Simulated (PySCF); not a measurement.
**TiH2SClOF (SMILES [OH][Ti]([F])([SH])[Cl]): CAM-B3LYP/6-31G(d) (spherical functions)**

What is the vertical ionisation energy of TiH2SClOF at CAM-B3LYP/6-31G* (spherical functions)? 

The results are computed with PySCF 2.14.0.

### 1 The molecule

TiH2SClOF: 7 atoms, total charge 0, spin state singlet. SMILES: `[OH][Ti]([F])([SH])[Cl]`. The shape is that of a PBE0-D4/def2-TZVP optimisation. This is one conformer, not always the lowest.

Bond lengths: O1–Ti2 1.756 Å, Ti2–F3 1.744 Å, Ti2–S4 2.281 Å, Ti2–Cl5 2.196 Å, O1–H6 0.958 Å, S4–H7 1.346 Å. Angles: O1–Ti2–F3 113.0°, O1–Ti2–S4 107.8°, O1–Ti2–Cl5 109.8°, F3–Ti2–S4 107.4°, F3–Ti2–Cl5 108.7°, S4–Ti2–Cl5 110.2°, Ti2–O1–H6 145.0°, Ti2–S4–H7 91.3°.

### 2 The energy at CAM-B3LYP/6-31G(d) (spherical functions)

input.py reads:

```python
# [OH][Ti]([F])([SH])[Cl]
from pyscf import gto, dft

system = gto.Mole()
system.atom = '''
O     -2.000275    -1.566772    -0.903856
Ti     0.940895    -0.110360    -0.411582
F      3.382799    -2.271640     0.063684
S      0.636838     2.295072     3.152819
Cl     1.891427     2.274285    -3.672305
H     -2.838558    -3.128820    -1.266872
H     -1.897852     2.379354     2.951752
'''
system.max_memory = 1860
system.unit = 'bohr'
system.charge = 0
system.basis = '6-31g*'
system.verbose = 4
system.build()

mf = dft.RKS(system)
mf.xc = 'cam-b3lyp'
mf.conv_tol = 1e-10
mf.grids.level = 4
mf.kernel()
if not mf.converged:
    mf = mf.newton().run(mf.mo_coeff, mf.mo_occ)

e_final = mf.e_tot
print('Final energy', e_final)
```

Launch:

```console
$ OMP_NUM_THREADS=1 python input.py
```

What it wrote:

```text
PySCF version 2.14.0

[INPUT] num. atoms = 7
[INPUT] num. electrons = 74
[INPUT] charge = 0
[INPUT] spin (= nelec alpha-beta = 2S) = 0
[INPUT] symmetry False subgroup None
[INPUT] Mole.unit = bohr
[INPUT] Symbol           X                Y                Z      unit          X                Y                Z       unit  Magmom
[INPUT]  1 O     -1.058499945573  -0.829100037108  -0.478299997153 AA   -2.000275000000  -1.566772000000  -0.903856000000 Bohr   0.0
[INPUT]  2 Ti     0.497900191869  -0.058399996997  -0.217799814825 AA    0.940895000000  -0.110360000000  -0.411582000000 Bohr   0.0
[INPUT]  3 F      1.790100139923  -1.202100119414   0.033700121500 AA    3.382799000000  -2.271640000000   0.063684000000 Bohr   0.0
[INPUT]  4 S      0.337000156648   1.214499799821   1.668399964956 AA    0.636838000000   2.295072000000   3.152819000000 Bohr   0.0
[INPUT]  5 Cl     1.000900064519   1.203499793137  -1.943300117548 AA    1.891427000000   2.274285000000  -3.672305000000 Bohr   0.0
[INPUT]  6 H     -1.502100205475  -1.655700241071  -0.670399791553 AA   -2.838558000000  -3.128820000000  -1.266872000000 Bohr   0.0
[INPUT]  7 H     -1.004300028099   1.259099913511   1.561999890688 AA   -1.897852000000   2.379354000000   2.951752000000 Bohr   0.0

nuclear repulsion = 458.830955051329
number of shells = 44
number of NR pGTOs = 261
number of NR cGTOs = 102
basis = 6-31g*
ecp = {}

******** <class 'pyscf.dft.rks.RKS'> ********
method = RKS
initial guess = minao
damping factor = 0
level_shift factor = 0
DIIS = <class 'pyscf.scf.diis.CDIIS'>
diis_start_cycle = 1
diis_space = 8
diis_damp = 0
SCF conv_tol = 1e-10
SCF conv_tol_grad = None
SCF max_cycles = 50
direct_scf = True
direct_scf_tol = 1e-13
XC library pyscf.dft.libxc version 7.0.0
    S. Lehtola, C. Steigemann, M. J.T. Oliveira, and M. A.L. Marques.,  SoftwareX 7, 1–5 (2018)
XC functionals = cam-b3lyp
    T. Yanai, D. P. Tew, and N. C. Handy.,  Chem. Phys. Lett. 393, 51 (2004)
radial grids:
    Treutler-Ahlrichs [JCP 102, 346 (1995); DOI:10.1063/1.469408] (M4) radial grids

becke partition: Becke, JCP 88, 2547 (1988); DOI:10.1063/1.454033
pruning grids: <function nwchem_prune>
grids dens level: 4
symmetrized grids: False
atomic radii adjust function: <function treutler_atomic_radii_adjust>
small_rho_cutoff = 0
Set gradient conv threshold to 1e-05
Initial guess from minao.
tot grids = 176624
init E= -1884.15460786857
  HOMO = -0.344679122391286  LUMO = -0.0937994931844219  gap/eV = 6.82678
cycle= 1 E= -1883.86422937253  delta_E= 0.29  |g|= 1.23  |ddm|= 2.61
  HOMO = -0.320276785502807  LUMO = -0.2627046807125  gap/eV = 1.56662
cycle= 2 E= -1876.31742507457  delta_E= 7.55  |g|= 7.09  |ddm|= 3.57
  HOMO = -0.309171792110368  LUMO = -0.0926447834786144  gap/eV = 5.89200
cycle= 3 E= -1884.11826854371  delta_E= -7.8  |g|= 0.848  |ddm|= 2.57
  HOMO = -0.332527311232958  LUMO = -0.104111304067906  gap/eV = 6.21552
cycle= 4 E= -1884.22937607885  delta_E= -0.111  |g|= 0.249  |ddm|= 0.423
  HOMO = -0.33919761204786  LUMO = -0.069440629755948  gap/eV = 7.34046
cycle= 5 E= -1884.24427864982  delta_E= -0.0149  |g|= 0.071  |ddm|= 0.188
  HOMO = -0.334458929461332  LUMO = -0.0618490116990302  gap/eV = 7.41809
cycle= 6 E= -1884.24524328805  delta_E= -0.000965  |g|= 0.0165  |ddm|= 0.0527
  HOMO = -0.335507550066381  LUMO = -0.0623792743317662  gap/eV = 7.43220
cycle= 7 E= -1884.24531398366  delta_E= -7.07e-05  |g|= 0.00462  |ddm|= 0.018
  HOMO = -0.336076485997767  LUMO = -0.0621337272605826  gap/eV = 7.45436
cycle= 8 E= -1884.2453195683  delta_E= -5.58e-06  |g|= 0.00216  |ddm|= 0.0058
  HOMO = -0.336042045920653  LUMO = -0.0622031658398408  gap/eV = 7.45154
cycle= 9 E= -1884.24532106803  delta_E= -1.5e-06  |g|= 0.000793  |ddm|= 0.00254
  HOMO = -0.335979752937077  LUMO = -0.0621455534374569  gap/eV = 7.45141
cycle= 10 E= -1884.24532141406  delta_E= -3.46e-07  |g|= 0.000251  |ddm|= 0.00148
  HOMO = -0.336023911420556  LUMO = -0.0621430857263214  gap/eV = 7.45268
cycle= 11 E= -1884.24532147728  delta_E= -6.32e-08  |g|= 9.1e-05  |ddm|= 0.000707
  HOMO = -0.336016069052122  LUMO = -0.0621289361919866  gap/eV = 7.45285
cycle= 12 E= -1884.24532148804  delta_E= -1.08e-08  |g|= 4e-05  |ddm|= 0.000288
  HOMO = -0.336014177418401  LUMO = -0.0621278142975403  gap/eV = 7.45283
cycle= 13 E= -1884.24532149011  delta_E= -2.07e-09  |g|= 7.82e-06  |ddm|= 0.000167
  HOMO = -0.336014837190985  LUMO = -0.0621280798115489  gap/eV = 7.45284
cycle= 14 E= -1884.24532149016  delta_E= -4.82e-11  |g|= 5.71e-06  |ddm|= 2.39e-05
  HOMO = -0.336013658646392  LUMO = -0.0621273218885929  gap/eV = 7.45283
Extra cycle  E= -1884.24532149017  delta_E= -4.09e-12  |g|= 8.7e-06  |ddm|= 1.09e-05
converged SCF energy = -1884.24532149017
Final energy -1884.2453214901661
```

Wall time 73 s (1 thread of Arm Neoverse V1, shared host); peak memory 0.54 GiB.

### 3 The doublet cation at the same level

input.py reads:

```python
from pyscf import gto, dft

mol = gto.M(
    atom='''
O     -1.058500    -0.829100    -0.478300
Ti     0.497900    -0.058400    -0.217800
F      1.790100    -1.202100     0.033700
S      0.337000     1.214500     1.668400
Cl     1.000900     1.203500    -1.943300
H     -1.502100    -1.655700    -0.670400
H     -1.004300     1.259100     1.562000
''',
    max_memory=1860,
    verbose=4,
    charge=1,
    basis='6-31g*',
    spin=1,
)

myscf = dft.UKS(mol, xc='cam-b3lyp')
myscf.grids.level = 4
myscf.conv_tol = 1e-10
myscf.kernel()
if not myscf.converged:
    myscf = myscf.newton().run(myscf.mo_coeff, myscf.mo_occ)

e_final = myscf.e_tot
print('E(%s) = %.9f' % ('CAM-B3LYP', e_final))
```

Launch:

```console
$ OMP_NUM_THREADS=1 python input.py
```

What it wrote:

```text
PySCF version 2.14.0

[INPUT] num. atoms = 7
[INPUT] num. electrons = 73
[INPUT] charge = 1
[INPUT] spin (= nelec alpha-beta = 2S) = 1
[INPUT] symmetry False subgroup None
[INPUT] Mole.unit = angstrom
[INPUT] Symbol           X                Y                Z      unit          X                Y                Z       unit  Magmom
[INPUT]  1 O     -1.058500000000  -0.829100000000  -0.478300000000 AA   -2.000275102852  -1.566771929877  -0.903856005379 Bohr   0.0
[INPUT]  2 Ti     0.497900000000  -0.058400000000  -0.217800000000 AA    0.940894637421  -0.110360005675  -0.411582349930 Bohr   0.0
[INPUT]  3 F      1.790100000000  -1.202100000000   0.033700000000 AA    3.382798735584  -2.271639774340   0.063683770398 Bohr   0.0
[INPUT]  4 S      0.337000000000   1.214500000000   1.668400000000 AA    0.636837703978   2.295072378284   3.152819066224 Bohr   0.0
[INPUT]  5 Cl     1.000900000000   1.203500000000  -1.943300000000 AA    1.891426878077   2.274285390914  -3.672304777867 Bohr   0.0
[INPUT]  6 H     -1.502100000000  -1.655700000000  -0.670400000000 AA   -2.838557611709  -3.128819544442  -1.266872393908 Bohr   0.0
[INPUT]  7 H     -1.004300000000   1.259100000000   1.562000000000 AA   -1.897851946901   2.379354163440   2.951752206571 Bohr   0.0

nuclear repulsion = 458.830957422641
number of shells = 44
number of NR pGTOs = 261
number of NR cGTOs = 102
basis = 6-31g*
ecp = {}

******** <class 'pyscf.dft.uks.UKS'> ********
method = UKS
initial guess = minao
damping factor = 0
level_shift factor = 0
DIIS = <class 'pyscf.scf.diis.CDIIS'>
diis_start_cycle = 1
diis_space = 8
diis_damp = 0
SCF conv_tol = 1e-10
SCF conv_tol_grad = None
SCF max_cycles = 50
direct_scf = True
direct_scf_tol = 1e-13
number electrons alpha = 37  beta = 36
XC library pyscf.dft.libxc version 7.0.0
[... 99 lines left out ...]
converged SCF energy = -1883.87692193614  <S^2> = 0.76039734  2S+1 = 2.0103705
E(CAM-B3LYP) = -1883.876921936
```

Run time: 2.4 min. Hardware: 1 thread of Arm Neoverse V1, shared host; peak memory 0.55 GiB.

### 4 Results

Level: CAM-B3LYP/6-31G* (spherical functions).

| quantity | value |
| --- | --- |
| singlet TiH2SClOF: total energy | -1884.24532 Eh |
| singlet TiH2SClOF: dipole moment | 3.76 D |
| singlet TiH2SClOF: HOMO energy | -9.14 eV |
| singlet TiH2SClOF: LUMO energy | -1.69 eV |
| singlet TiH2SClOF: HOMO–LUMO gap | 7.45 eV |
| doublet cation: total energy | -1883.87692 Eh |
| doublet cation: HOMO energy (highest over α and β) | -15.63 eV |
| doublet cation: LUMO energy (lowest over α and β) | -10.95 eV |
| doublet cation: ⟨S²⟩ | 0.760 |
| vertical ionisation energy (to the doublet cation) | 10.025 eV |

In words: The vertical ionisation energy comes to 10.02 eV (967 kJ/mol). −ε(HOMO) before ionisation, 9.14 eV, is 0.88 eV below this ionisation energy. Mulliken charges (doublet cation) run from -0.69 on O1 to +1.07 on Ti2; they depend strongly on the basis.
